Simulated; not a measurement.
# YSiNi4: elastic constants, part 2 of 4

The task, for YSiNi4: relax the cell, relax to small forces and stress and compute the elastic constants.

DFT PBEsol, scalar-relativistic, plane waves, PAW.

### Step 3. Full relaxation

input.yaml reads:

```yaml
crystal:
  lattice:
    - [2.51277275, -4.05912275, 0.0]
    - [2.51277275, 4.05912275, 0.0]
    - [0.0, 0.0, 3.90877898]
  atoms:
    - { symbol: "Y", position: [0.0, 0.0, 0.0] }
    - { symbol: Si, position: [0.5, 0.5, 0.5] }
    - { symbol: Ni, position: [0.34125119, 0.65874881, 0.0] }
    - { symbol: Ni, position: [0.65874881, 0.34125119, 0.0] }
    - { symbol: Ni, position: [0.5, 0.0, 0.5] }
    - { symbol: Ni, position: [0.0, 0.5, 0.5] }
basis:
  ecutwfc: 420
kpoints:
  mp_grid: { grid: [8, 8, 10] }
hamiltonian:
  xc: pbesol
scf:
  occupations: { method: gaussian, width: 0.1 }
output:
  forces: true
  stress: true
  eigenvalues: true
relax:
  adjacent_minimum: "off"
  f_tol: 0.005
  max_steps: 80
  cell: { stress_tol: 0.05 }
```

The run is started by

```
$ dft run input.yaml --threads 2 --pin off --max-ram 5120MiB --backend cpu --events-out ev --progress --plain --runs-dir out
```

Output:

```text
Warning: RAYON_NUM_THREADS=2 ignored (pool sized by the plan → 2); use --threads N
Engine: dft, aarch64-unknown-linux-gnu
Pseudopotentials: kind: paw
Pseudopotential: Y, paw, valence charge 11, recommended cutoff 420 eV (normal), Y.paw
Pseudopotential: Si, paw, valence charge 4, recommended cutoff 420 eV (normal), Si.paw
Pseudopotential: Ni, paw, valence charge 18, recommended cutoff 420 eV (normal), Ni.paw
Functional definition: PBEsol
  exchange = pbesol_x
  correlation = pbesol_c
Crystal: 6 atoms, lattice volume = 79.736 Å³
Basis set: ecut = 420 eV, 1577 PW (Γ), exchange–correlation on 64×64×54 points (8 copies of the dense FFT grid, shifted against one another)
Bands: 53, of which v1, the nominal top of the filled ones, is band 44 counted from 1 (43 counted from 0)
Symmetry: 8 space group operations
Space group: Cmmm (ITA 65), of the structure as read, at distance tolerance 4.3e-5 Å
k-points: 126 of 640
Non-local potential: Y, projectors of the file, l = 0: 3, l = 1: 2, l = 2: 2, l = 3: 1
Non-local potential: Si, projectors of the file, l = 0: 2, l = 1: 2, l = 2: 2
Non-local potential: Ni, projectors of the file, l = 0: 3, l = 1: 2, l = 2: 3, l = 3: 1
PAW form: soft (Blöchl's): semilocal exchange-correlation on the pseudo side does not see the compensation charge
PAW frozen core: Y, regenerated for the run's functional, and the local potential with it (the file was generated under x = pbe(κ = 0.804, μ = 0.2195149727645171), c = pbe(β = 0.06672455060314922))
PAW frozen core: Si, regenerated for the run's functional, and the local potential with it (the file was generated under x = pbe(κ = 0.804, μ = 0.2195149727645171), c = pbe(β = 0.06672455060314922))
PAW frozen core: Ni, regenerated for the run's functional, and the local potential with it (the file was generated under x = pbe(κ = 0.804, μ = 0.2195149727645171), c = pbe(β = 0.06672455060314922))
PAW one-centre angular grid: Y, 590 points (default); XC on 64 Gauss nodes
PAW one-centre angular grid: Si, 110 points (default); XC on 64 Gauss nodes
PAW one-centre angular grid: Ni, 590 points (default); XC on 64 Gauss nodes
Initial density: superposition of atomic densities (neutral atoms: chi_scale 0, normalization atom), corrected by the library's trained network
Initial wavefunctions: pseudopotential atomic-orbital guess
Functional: x = pbesol(κ = 0.804, μ = 0.12345679012345678), c = pbesol(β = 0.046)
SCF iter   1: F=—  HF=-27640.367598 eV  |F-HF|=—  |Δ(HF+E_count)|=         —  Δρ=2.38e-2  dr2=2.87e-1  ethr=1.77e-3  ⟨swp⟩=5.7  Hψ=23690  notcnv=0  defer=36
preconditioner: auto → Kerker (q_TF=auto, 2.768 Å⁻¹)  [metal: Δε(μ)=0.001 eV  Ē_g=8.310 eV  σ=0.100 eV  W_gap=0.01  n_scr=26 (ndim 8)  ℏωp=30.3 eV  f_vac=0.000  D(μ)=3.70/eV (n_scr^D=26)]
SCF iter   2: F=—  HF=-27640.335591 eV  |F-HF|=—  |Δ(HF+E_count)|=   3.20e-2  Δρ=6.05e-3  dr2=2.39e-2  ethr=3.30e-4  ⟨swp⟩=2.0  Hψ=8594  notcnv=0  defer=328
SCF iter   3: F=—  HF=-27640.332837 eV  |F-HF|=—  |Δ(HF+E_count)|=   2.75e-3  Δρ=1.73e-3  dr2=3.17e-3  ethr=2.74e-5  ⟨swp⟩=1.7  Hψ=6597  notcnv=0  defer=328
SCF iter   4: F=—  HF=-27640.332325 eV  |F-HF|=—  |Δ(HF+E_count)|=   5.12e-4  Δρ=3.59e-4  dr2=1.90e-4  ethr=3.64e-6  ⟨swp⟩=2.2  Hψ=9297  notcnv=0  defer=328
SCF iter   5: F=—  HF=-27640.332288 eV  |F-HF|=—  |Δ(HF+E_count)|=   3.67e-5  Δρ=1.99e-4  dr2=2.88e-5  ethr=2.18e-7  ⟨swp⟩=2.0  Hψ=9652  notcnv=0  defer=328
SCF iter   6: F=—  HF=-27640.332274 eV  |F-HF|=—  |Δ(HF+E_count)|=   1.36e-5  Δρ=7.17e-5  dr2=3.82e-6  ethr=3.31e-8  ⟨swp⟩=2.3  Hψ=9051  notcnv=0  defer=328
SCF iter   7: F=—  HF=-27640.332274 eV  |F-HF|=—  |Δ(HF+E_count)|=   2.27e-7  Δρ=2.08e-5  dr2=3.16e-7  ethr=4.39e-9  ⟨swp⟩=2.3  Hψ=9234  notcnv=0  defer=328
SCF iter   8: F=-27640.332274 eV  HF=-27640.332274 eV  |F-HF|=1.55e-8  |Δ(HF+E_count)|=   4.52e-8  Δρ=5.14e-6  dr2=1.90e-8  ethr=1.15e-10  ⟨swp⟩=8.6  Hψ=27827  notcnv=0
SCF 1 converged in 8 iterations: F = -27640.332274 eV  dr2 = 1.90e-8
relax step   1: F+E_penalty+E_count = -27640.33227407 eV  Δ(F+E_penalty+E_count) = +0.000e0 eV  max|allowed force component| = 1.902e-3 eV/Å  Δτ_max = 0.0000 Å  P = -1.997 GPa  Ω = 79.736 Å³  (8 SCF iters, dr2 threshold 1.00e-7 eV, accepted)
Crystal: 6 atoms, lattice volume = 79.017 Å³
Basis set: ecut = 420 eV, 1557 PW (Γ), exchange–correlation on 64×64×54 points (8 copies of the dense FFT grid, shifted against one another)
Initial density: handed on by an earlier stage of this run
Initial wavefunctions: those handed on with the density
iter 1 solved again at ethr=4.60e-6 eV; its pass at ethr=3.10e-3 eV (dr2=4.00e-3 eV) is discarded
SCF iter   1: F=—  HF=-27640.338695 eV  |F-HF|=—  |Δ(HF+E_count)|=         —  Δρ=2.50e-3  dr2=3.60e-3  ethr=4.60e-6  ⟨swp⟩=2.0  Hψ=26818  notcnv=0
preconditioner: auto → Kerker (q_TF=auto, 2.772 Å⁻¹)  [metal: Δε(μ)=0.002 eV  Ē_g=8.394 eV  σ=0.100 eV  W_gap=0.01  n_scr=26 (ndim 8)  ℏωp=30.4 eV  f_vac=0.000  D(μ)=3.48/eV (n_scr^D=26)]
SCF iter   2: F=—  HF=-27640.338378 eV  |F-HF|=—  |Δ(HF+E_count)|=   3.17e-4  Δρ=7.52e-4  dr2=4.32e-4  ethr=4.14e-6  ⟨swp⟩=1.0  Hψ=6678  notcnv=0
SCF iter   3: F=—  HF=-27640.338309 eV  |F-HF|=—  |Δ(HF+E_count)|=   6.84e-5  Δρ=1.94e-4  dr2=4.26e-5  ethr=4.97e-7  ⟨swp⟩=1.0  Hψ=6679  notcnv=0
SCF iter   4: F=—  HF=-27640.338306 eV  |F-HF|=—  |Δ(HF+E_count)|=   3.68e-6  Δρ=7.42e-5  dr2=5.37e-6  ethr=4.89e-8  ⟨swp⟩=2.5  Hψ=9264  notcnv=0
SCF iter   5: F=—  HF=-27640.338305 eV  |F-HF|=—  |Δ(HF+E_count)|=   1.03e-6  Δρ=3.19e-5  dr2=6.37e-7  ethr=6.17e-9  ⟨swp⟩=2.1  Hψ=9266  notcnv=0
SCF iter   6: F=-27640.338304 eV  HF=-27640.338304 eV  |F-HF|=1.91e-7  |Δ(HF+E_count)|=   7.35e-8  Δρ=1.69e-5  dr2=2.11e-7  ethr=6.90e-10  ⟨swp⟩=5.0  Hψ=27089  notcnv=0
SCF 2 converged in 6 iterations: F = -27640.338304 eV  dr2 = 2.11e-7
relax step   2: F+E_penalty+E_count = -27640.33830428 eV  Δ(F+E_penalty+E_count) = -6.030e-3 eV  max|allowed force component| = 1.224e-2 eV/Å  Δτ_max = 0.0012 Å  P = -0.525 GPa  Ω = 79.017 Å³  energy of the carried Pulay correction = +1.645e-4 eV  (6 SCF iters, dr2 threshold 6.00e-7 eV, accepted)
Crystal: 6 atoms, lattice volume = 78.763 Å³
Basis set: ecut = 420 eV, 1553 PW (Γ), exchange–correlation on 64×64×54 points (8 copies of the dense FFT grid, shifted against one another)
iter 1 solved again at ethr=5.58e-7 eV; its pass at ethr=3.10e-3 eV (dr2=4.86e-4 eV) is discarded
SCF iter   1: F=—  HF=-27640.338863 eV  |F-HF|=—  |Δ(HF+E_count)|=         —  Δρ=8.93e-4  dr2=4.50e-4  ethr=5.58e-7  ⟨swp⟩=2.0  Hψ=26544  notcnv=0
preconditioner: auto → Kerker (q_TF=auto, 2.774 Å⁻¹)  [metal: Δε(μ)=0.008 eV  Ē_g=8.415 eV  σ=0.100 eV  W_gap=0.04  n_scr=26 (ndim 8)  ℏωp=30.5 eV  f_vac=0.000  D(μ)=3.46/eV (n_scr^D=26)]
SCF iter   2: F=—  HF=-27640.338809 eV  |F-HF|=—  |Δ(HF+E_count)|=   5.41e-5  Δρ=2.69e-4  dr2=5.47e-5  ethr=5.18e-7  ⟨swp⟩=1.0  Hψ=6678  notcnv=0
SCF iter   3: F=—  HF=-27640.338800 eV  |F-HF|=—  |Δ(HF+E_count)|=   8.53e-6  Δρ=6.67e-5  dr2=5.43e-6  ethr=6.29e-8  ⟨swp⟩=1.1  Hψ=6685  notcnv=0
SCF iter   4: F=—  HF=-27640.338799 eV  |F-HF|=—  |Δ(HF+E_count)|=   7.25e-7  Δρ=3.10e-5  dr2=8.71e-7  ethr=6.24e-9  ⟨swp⟩=2.0  Hψ=9159  notcnv=0
iter 5 did not close the SCF: its close was put off for the readings that it lacked (scf_convergence_deferred on its scf_iter line)
SCF iter   5: F=-27640.338799 eV  HF=-27640.338799 eV  |F-HF|=7.64e-8  |Δ(HF+E_count)|=   1.63e-7  Δρ=1.20e-5  dr2=9.49e-8  ethr=1.00e-9  ⟨swp⟩=2.3  Hψ=9373  notcnv=0
SCF iter   6: F=-27640.338799 eV  HF=-27640.338799 eV  |F-HF|=1.88e-8  |Δ(HF+E_count)|=   1.19e-8  Δρ=5.61e-6  dr2=2.23e-8  ethr=1.09e-10  ⟨swp⟩=2.1  Hψ=20795  notcnv=0
SCF 3 converged in 6 iterations: F = -27640.338799 eV  dr2 = 2.23e-8
relax step   3: F+E_penalty+E_count = -27640.33879906 eV  Δ(F+E_penalty+E_count) = -4.948e-4 eV  max|allowed force component| = 6.135e-3 eV/Å  Δτ_max = 0.0014 Å  P = +0.013 GPa  Ω = 78.763 Å³  energy of the carried Pulay correction = +2.232e-4 eV  (6 SCF iters, dr2 threshold 6.00e-7 eV, accepted)
Crystal: 6 atoms, lattice volume = 78.766 Å³
iter 1 solved again at ethr=2.04e-9 eV; its pass at ethr=3.10e-3 eV (dr2=1.78e-6 eV) is discarded
SCF iter   1: F=—  HF=-27640.338813 eV  |F-HF|=—  |Δ(HF+E_count)|=         —  Δρ=3.32e-5  dr2=1.67e-6  ethr=2.04e-9  ⟨swp⟩=2.0  Hψ=26064  notcnv=0
preconditioner: auto → Kerker (q_TF=auto, 2.774 Å⁻¹)  [metal: Δε(μ)=0.009 eV  Ē_g=8.416 eV  σ=0.100 eV  W_gap=0.05  n_scr=26 (ndim 8)  ℏωp=30.5 eV  f_vac=0.000  D(μ)=3.45/eV (n_scr^D=26)]
SCF iter   2: F=—  HF=-27640.338802 eV  |F-HF|=—  |Δ(HF+E_count)|=   1.11e-5  Δρ=2.04e-5  dr2=7.86e-7  ethr=1.92e-9  ⟨swp⟩=1.0  Hψ=6678  notcnv=0
SCF iter   3: F=—  HF=-27640.338802 eV  |F-HF|=—  |Δ(HF+E_count)|=   2.39e-7  Δρ=5.67e-6  dr2=2.60e-8  ethr=9.04e-10  ⟨swp⟩=2.0  Hψ=9545  notcnv=0
SCF iter   4: F=—  HF=-27640.338802 eV  |F-HF|=—  |Δ(HF+E_count)|=   6.43e-9  Δρ=2.03e-6  dr2=2.53e-9  ethr=2.99e-11  ⟨swp⟩=2.0  Hψ=9635  notcnv=0
iter 5 did not close the SCF: its close was put off for the readings that it lacked (scf_convergence_deferred on its scf_iter line)
SCF iter   5: F=-27640.338802 eV  HF=-27640.338802 eV  |F-HF|=7.28e-11  |Δ(HF+E_count)|=  1.42e-10  Δρ=4.66e-7  dr2=1.21e-10  ethr=2.91e-12  ⟨swp⟩=2.7  Hψ=12028  notcnv=0
SCF iter   6: F=-27640.338802 eV  HF=-27640.338802 eV  |F-HF|=2.55e-11  |Δ(HF+E_count)|=  7.28e-12  Δρ=2.60e-7  dr2=3.73e-11  ethr=1.00e-12  ⟨swp⟩=2.1  Hψ=19348  notcnv=0
SCF 4 converged in 6 iterations: F = -27640.338802 eV  dr2 = 3.73e-11
relax step   4: F+E_penalty+E_count = -27640.33880160 eV  Δ(F+E_penalty+E_count) = -2.542e-6 eV  max|allowed force component| = 2.690e-3 eV/Å  Δτ_max = 0.0003 Å  P = +0.005 GPa  Ω = 78.766 Å³  energy of the carried Pulay correction = +2.225e-4 eV  (6 SCF iters, dr2 threshold 2.35e-9 eV, accepted)
Initial wavefunctions: pseudopotential atomic-orbital guess (no wavefunctions were taken with the density)
iter 1 solved again at ethr=3.49e-7 eV; its pass at ethr=3.10e-3 eV (dr2=3.03e-4 eV) is discarded
SCF iter   1: F=—  HF=-27640.338590 eV  |F-HF|=—  |Δ(HF+E_count)|=         —  Δρ=1.66e-5  dr2=3.25e-8  ethr=3.49e-7  ⟨swp⟩=3.0  Hψ=40614  notcnv=0
eigensolver tolerance schedule: the retry pair's looser diagonalisation over-reported the residual by 9321.72 of it (diagonalisation noise at an unbounded share of the residual, at the tolerance the schedule requests for it); recorded, not acted on — ethr = c·dr2/N_el stays at c = 1.0e-1
SCF iter   2: F=—  HF=-27640.338580 eV  |F-HF|=—  |Δ(HF+E_count)|=   1.06e-5  Δρ=7.36e-6  dr2=1.14e-8  ethr=3.74e-11  ⟨swp⟩=3.0  Hψ=15435  notcnv=0
SCF iter   3: F=—  HF=-27640.338580 eV  |F-HF|=—  |Δ(HF+E_count)|=   4.20e-9  Δρ=3.34e-6  dr2=1.72e-9  ethr=1.31e-11  ⟨swp⟩=1.0  Hψ=6678  notcnv=0
SCF iter   4: F=—  HF=-27640.338580 eV  |F-HF|=—  |Δ(HF+E_count)|=   1.48e-9  Δρ=5.72e-7  dr2=1.23e-10  ethr=1.98e-12  ⟨swp⟩=2.0  Hψ=9388  notcnv=0
iter 5 did not close the SCF: its close was put off for the readings that it lacked (scf_convergence_deferred on its scf_iter line)
SCF iter   5: F=-27640.338580 eV  HF=-27640.338580 eV  |F-HF|=7.28e-12  |Δ(HF+E_count)|=  7.28e-12  Δρ=1.38e-7  dr2=7.02e-12  ethr=1.00e-12  ⟨swp⟩=1.0  Hψ=6678  notcnv=0
SCF iter   6: F=-27640.338580 eV  HF=-27640.338580 eV  |F-HF|=3.64e-12  |Δ(HF+E_count)|=  7.28e-12  Δρ=2.56e-8  dr2=6.91e-13  ethr=1.00e-12  ⟨swp⟩=2.9  Hψ=22031  notcnv=0
SCF 5 converged in 6 iterations: F = -27640.338580 eV  dr2 = 6.91e-13
relax step   5: F+E_penalty+E_count = -27640.33857967 eV  Δ(F+E_penalty+E_count) = +2.219e-4 eV  max|allowed force component| = 2.697e-3 eV/Å  Δτ_max = 0.0000 Å  P = +0.006 GPa  Ω = 78.766 Å³  stress off target by 1.20e-2 GPa  SCF on the basis re-selected at this cell (its energy is not comparable with the rows above)  (6 SCF iters)
basis re-selected at this cell: Δ(F+E_penalty+E_count) = +2.219e-4 eV, ΔP = +0.001 GPa vs the last step (what re-selecting the basis moved, of the pressure what is left beyond the Pulay correction that the steps carried, after the strain that the cell walked since its last selection, with what the two solves' SCF thresholds leave and, on support functions, any second-order correction that the steps lacked; it is no measure of the basis error at this ecutwfc). This SCF's stress stands 1.20e-2 GPa from its target on what of the cell is left free (relax.cell.stress_tol is 5.00e-2 GPa) and its largest allowed force component is 2.70e-3 eV/Å (relax.f_tol is 5.00e-3 eV/Å): within both
SCF converged after 6 iterations
Free energy (F): -27640.338580 eV
Harris-Foulkes:  -27640.338580 eV  (|F-HF|=3.64e-12)
Internal energy: -27640.321340 eV  (E = F + TS)
E sigma→0 (E₀):  -27640.329960 eV
Entropy (-TS):   -0.017239 eV (-2.873 meV/atom)
Fermi energy:    15.881085 eV
--- Per-component energies (eV) ---
  E_band       = -1303.206579
  E_kinetic    = 1492.395571
  E_local      = -17532.554003  (includes V_loc(G=0)·N_el)
  E_nonlocal   = 2622.821049
  E_hartree    = 7480.806113
  E_xc         = -570.696451
  E_vxc        = -690.789596  (∫ρ·V_xc dr)
  E_paw        = -9654.904317  (= ΣΔE_a)
  E_vpaw       = -2156.693786  (= ΣTr[D̂ρ^β])
  E_aug_tail   = 0.001948  (compensation charges beyond the density's cutoff)
  E_ewald      = -11479.160740
  E_core_change = 0.969489  (= ΣΔE_core)
  E_smearing   = -0.017239  (= −TS)
  E_closure    = 0.000000  (closes the sum)
  Σ components = -27640.338580   (vs F -27640.338580, Δ=0.00e0)
--- Forces (eV/Å), atoms counted from 1 ---
  atom   1  Y     -0.00000000     0.00000000     0.00000000
  atom   2  Si     0.00000000     0.00000000     0.00000000
  atom   3  Ni     0.00000000     0.00269708     0.00000000
  atom   4  Ni     0.00000000    -0.00269708     0.00000000
  atom   5  Ni     0.00000000     0.00000000     0.00000000
  atom   6  Ni     0.00000000     0.00000000     0.00000000
  max |Σ_I F_I| component: 4.34e-19 eV/Å
--- Stress (GPa, compression-positive) ---
        0.000290       0.000000       0.000000
        0.000000       0.012023       0.000000
        0.000000       0.000000       0.005260
  P = ⅓ Tr σ = 0.0059 GPa (0.059 kbar)
--- Band table (eV; the first three rows and the last of 126) ---
  k-point 0: bands = ["-86.9938", "-86.9777", "-86.9401", "-86.9399", "-47.7069", "-47.6824", "-47.6553", "-47.6215", "-47.5091", "-47.4734", "-47.4603", "-47.4463", "-47.4150", "-47.4035", "-47.3943", "-47.3920", "-25.8618", "-6.0187", "-5.9616", "-5.9377", "5.2318", "11.0556", "11.3612", "11.9562", "12.3449", "12.4244", "12.5858", "12.6405", "12.6508", "13.0473", "13.3135", "13.4421", "13.6405", "13.8212", "14.1601", "14.6031", "14.6206", "14.7802", "14.9972", "15.1266", "15.4560", "15.6157", "15.7285", "15.7463", "16.1376", "16.7385", "17.4705", "18.2894", "19.2680", "20.2409", "20.2547", "23.2830", "23.3389"]
  k-point 1: bands = ["-86.9934", "-86.9777", "-86.9404", "-86.9401", "-47.7034", "-47.6971", "-47.6405", "-47.6208", "-47.5136", "-47.4806", "-47.4600", "-47.4425", "-47.4104", "-47.4036", "-47.3947", "-47.3926", "-25.8610", "-6.0169", "-5.9604", "-5.9542", "5.3250", "10.9588", "11.3991", "11.9508", "12.3689", "12.4252", "12.6061", "12.6489", "12.7378", "13.1026", "13.3512", "13.4149", "13.5665", "13.9298", "14.1314", "14.5611", "14.6270", "14.7875", "14.9824", "15.0454", "15.1292", "15.2777", "15.7951", "15.9496", "16.0877", "16.7049", "17.7220", "18.0150", "19.4201", "20.4745", "20.6489", "22.9910", "22.9981"]
  k-point 2: bands = ["-86.9921", "-86.9777", "-86.9416", "-86.9401", "-47.7178", "-47.6939", "-47.6194", "-47.6191", "-47.5240", "-47.4964", "-47.4590", "-47.4366", "-47.4037", "-47.4000", "-47.3960", "-47.3942", "-25.8588", "-6.0121", "-5.9973", "-5.9573", "5.5928", "10.6474", "11.5062", "11.9193", "12.4233", "12.4873", "12.5149", "12.8273", "12.9368", "13.2185", "13.3502", "13.4651", "13.5104", "14.0185", "14.0845", "14.3716", "14.5339", "14.6262", "14.7973", "14.9287", "14.9818", "15.1629", "15.7331", "15.9306", "16.0075", "16.5992", "17.5287", "18.2528", "19.8625", "20.6601", "21.5189", "22.3258", "22.4911"]
  k-point 125: bands = ["-86.9886", "-86.9777", "-86.9438", "-86.9413", "-47.7520", "-47.6571", "-47.6145", "-47.5888", "-47.5461", "-47.5326", "-47.4565", "-47.4423", "-47.4003", "-47.3983", "-47.3909", "-47.3818", "-25.8517", "-6.0956", "-6.0026", "-5.9797", "7.6345", "9.6827", "9.8281", "10.8119", "12.2965", "12.3977", "12.5399", "12.7444", "13.4416", "13.5027", "13.5297", "13.6107", "13.6852", "13.8113", "13.8973", "14.0643", "14.3804", "14.6902", "14.7238", "15.1117", "15.1795", "15.2626", "15.6467", "15.7196", "16.6229", "16.6359", "17.0280", "19.5220", "19.6267", "20.7183", "21.1605", "22.7349", "23.0556"]
--- Relaxed structure (4 steps of the walk, 4 accepted, 1 SCFs on fresh bases) ---
  F+E_penalty+E_count = -27640.33857967 eV   max|allowed force component| = 2.697e-3 eV/Å   (the final SCF, on the basis selected at the relaxed cell)
  cell:  # Å, volume = 78.7659 Å³
    - [2.498266987865666, -4.040905300224776, 0.0]
    - [2.498266987865666, 4.040905300224776, 0.0]
    - [0.0, 0.0, 3.9011313013567452]
  atoms:
    - { symbol: Y, position: [1.2175474140031723e-35, 1.2175474140031723e-35, 0.0] }
    - { symbol: Si, position: [0.5, 0.5, 0.4999999999999999] }
    - { symbol: Ni, position: [0.34089321240329706, 0.6591067875967029, 0.0] }
    - { symbol: Ni, position: [0.6591067875967029, 0.34089321240329706, 0.0] }
    - { symbol: Ni, position: [0.5, 2.7755575615628914e-17, 0.4999999999999999] }
    - { symbol: Ni, position: [2.7755575615628914e-17, 0.5, 0.4999999999999999] }
```

It took 69 s on 2 threads of Arm Neoverse V2, shared host; peak memory 0.67 GiB.

The steps of the relaxation:

| step | energy from step 1 (eV/cell) | largest force component (eV/Å) | pressure (GPa) | volume (Å³) |
| --- | --- | --- | --- | --- |
| 1 | 0.0000 | 0.0019 | -2.00 | 79.74 |
| 2 | -0.0060 | 0.0122 | -0.53 | 79.02 |
| 3 | -0.0065 | 0.0061 | 0.01 | 78.76 |
| 4 | -0.0065 | 0.0027 | 0.00 | 78.77 |
| 5 | -0.0063 | 0.0027 | 0.01 | 78.77 |

Step 1 is the start. Step 5 repeats the geometry before it on a plane-wave basis chosen anew for that cell, so its energy need not be comparable with the rows above.

Lengths and angles in the start's conventional setting:

|  | before | after | change |
| --- | --- | --- | --- |
| a (Å) | 5.026 | 4.997 | -0.6 % |
| b (Å) | 8.118 | 8.082 | -0.4 % |
| c (Å) | 3.909 | 3.901 | -0.2 % |
| volume (Å³/atom) | 13.29 | 13.13 | -1.2 % |
| shortest distance (Å) | 2.341 | 2.336 | -0.2 % |
| space group (0.01 Å) | Cmmm | Cmmm | same |

Forces and stress were held to the start's 8 operations: a distortion of lower symmetry was not tested.

[end of part 2 of 4]
